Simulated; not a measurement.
Program: an electronic-structure code.

The input (input.yaml):

```yaml
accuracy: low
crystal:
  lattice:
    - [-4.616726, -2.665468, 7.041634]
    - [4.616726, -2.665468, 7.041634]
    - [0.0, 5.330936, 7.041634]
  atoms:
    - { symbol: Rb, position: [-0.03909743, 0.01058275, -0.02379131] }
    - { symbol: Be, position: [0.17993604, 0.24474514, 0.18214595] }
    - { symbol: Be, position: [0.80838929, 0.79051623, 0.76835023] }
    - { symbol: B, position: [0.4570623, 0.52356623, 0.50945656] }
    - { symbol: O, position: [0.47977344, 0.66480946, 0.38882666] }
    - { symbol: O, position: [0.64335765, 0.3416807, 0.47941042] }
    - { symbol: O, position: [0.35652724, 0.47330667, 0.68084438] }
    - { symbol: F, position: [0.28456698, 0.34774317, 0.16305678] }
    - { symbol: F, position: [0.67664409, 0.77685892, 0.71487875] }
    - { symbol: Rb, position: [0.48379284, 0.54708236, -0.02863162] }
    - { symbol: Be, position: [0.68495756, 0.67144804, 0.1866197] }
    - { symbol: Be, position: [0.34361979, 0.2458529, 0.76288064] }
    - { symbol: B, position: [-0.02874985, 0.02645333, 0.48782677] }
    - { symbol: O, position: [0.01791187, 0.16914572, 0.34945918] }
    - { symbol: O, position: [0.15509539, 0.8630917, 0.49225151] }
    - { symbol: O, position: [0.8522403, -0.01229891, 0.67078229] }
    - { symbol: F, position: [0.72646077, 0.81359376, 0.23224449] }
    - { symbol: F, position: [0.24184407, 0.20746119, 0.71797756] }
    - { symbol: Rb, position: [0.48392214, 0.05345282, 0.50046343] }
    - { symbol: Be, position: [0.71202763, 0.15699462, 0.68825592] }
    - { symbol: Be, position: [0.31499978, 0.78746036, 0.30548785] }
    - { symbol: B, position: [-0.00526673, 0.48831631, -0.00528606] }
    - { symbol: O, position: [-0.00975782, 0.62386826, 0.80534911] }
    - { symbol: O, position: [0.14603011, 0.3238729, -0.0233141] }
    - { symbol: O, position: [0.90891649, 0.49937858, 0.15246215] }
    - { symbol: F, position: [0.70785604, 0.29507327, 0.75557986] }
    - { symbol: F, position: [0.21207826, 0.67346317, 0.29393667] }
    - { symbol: Rb, position: [0.08907132, 0.41766929, 0.46599882] }
    - { symbol: Be, position: [0.13071838, 0.72572456, 0.6998892] }
    - { symbol: Be, position: [0.79448577, 0.39283387, 0.2373747] }
    - { symbol: B, position: [0.51972824, -0.04860293, -0.00056604] }
    - { symbol: O, position: [0.51995713, 0.09519549, 0.80875691] }
    - { symbol: O, position: [0.6762166, 0.78951609, 0.00036544] }
    - { symbol: O, position: [0.36471382, -0.01746128, 0.13842088] }
    - { symbol: F, position: [0.22097323, 0.76239727, 0.78764967] }
    - { symbol: F, position: [0.82023071, 0.35737771, 0.05859482] }
basis:
  ecutwfc: 420.0
kpoints:
  mp_grid: { grid: [2, 2, 2] }
hamiltonian:
  xc: pbesol
scf:
  occupations: { method: fermi_dirac, width: 0.36 }
  lower_state_search: "off"
md:
  timestep: 1.12
  n_steps: 300
  ensemble: npt_langevin
  temperature: 2940.0
  initial_velocities: maxwell_boltzmann
  seed: 288869
  friction: 0.02
  pressure: 5.0
  fix_cell: [angles]
```

Command:

```bash
$ dft run input.yaml --threads 2 --pin off --max-ram 5120MiB --backend cpu --events-out ev --progress --plain --runs-dir out
```

Question: What happens?

Answer: The program refused the input.

```
Error: invalid value for `md.fix_cell`: [angles] moves the lengths of a cell of three orthogonal vectors, or of a hexagonal pair and its axis, to one part in 10,000 — type the conventional cell (crystal.reduce_to_primitive: false), its vectors to more digits where they are rounded, or move the angles too (md.fix_cell: [])
```

Cost: the PBEsol dynamics run behind this (36 atoms in its input) lasted 0.12 s of wall time on 2 threads of AMD EPYC 9R45 (Zen 5). The host was shared with other jobs. The program was a development build.
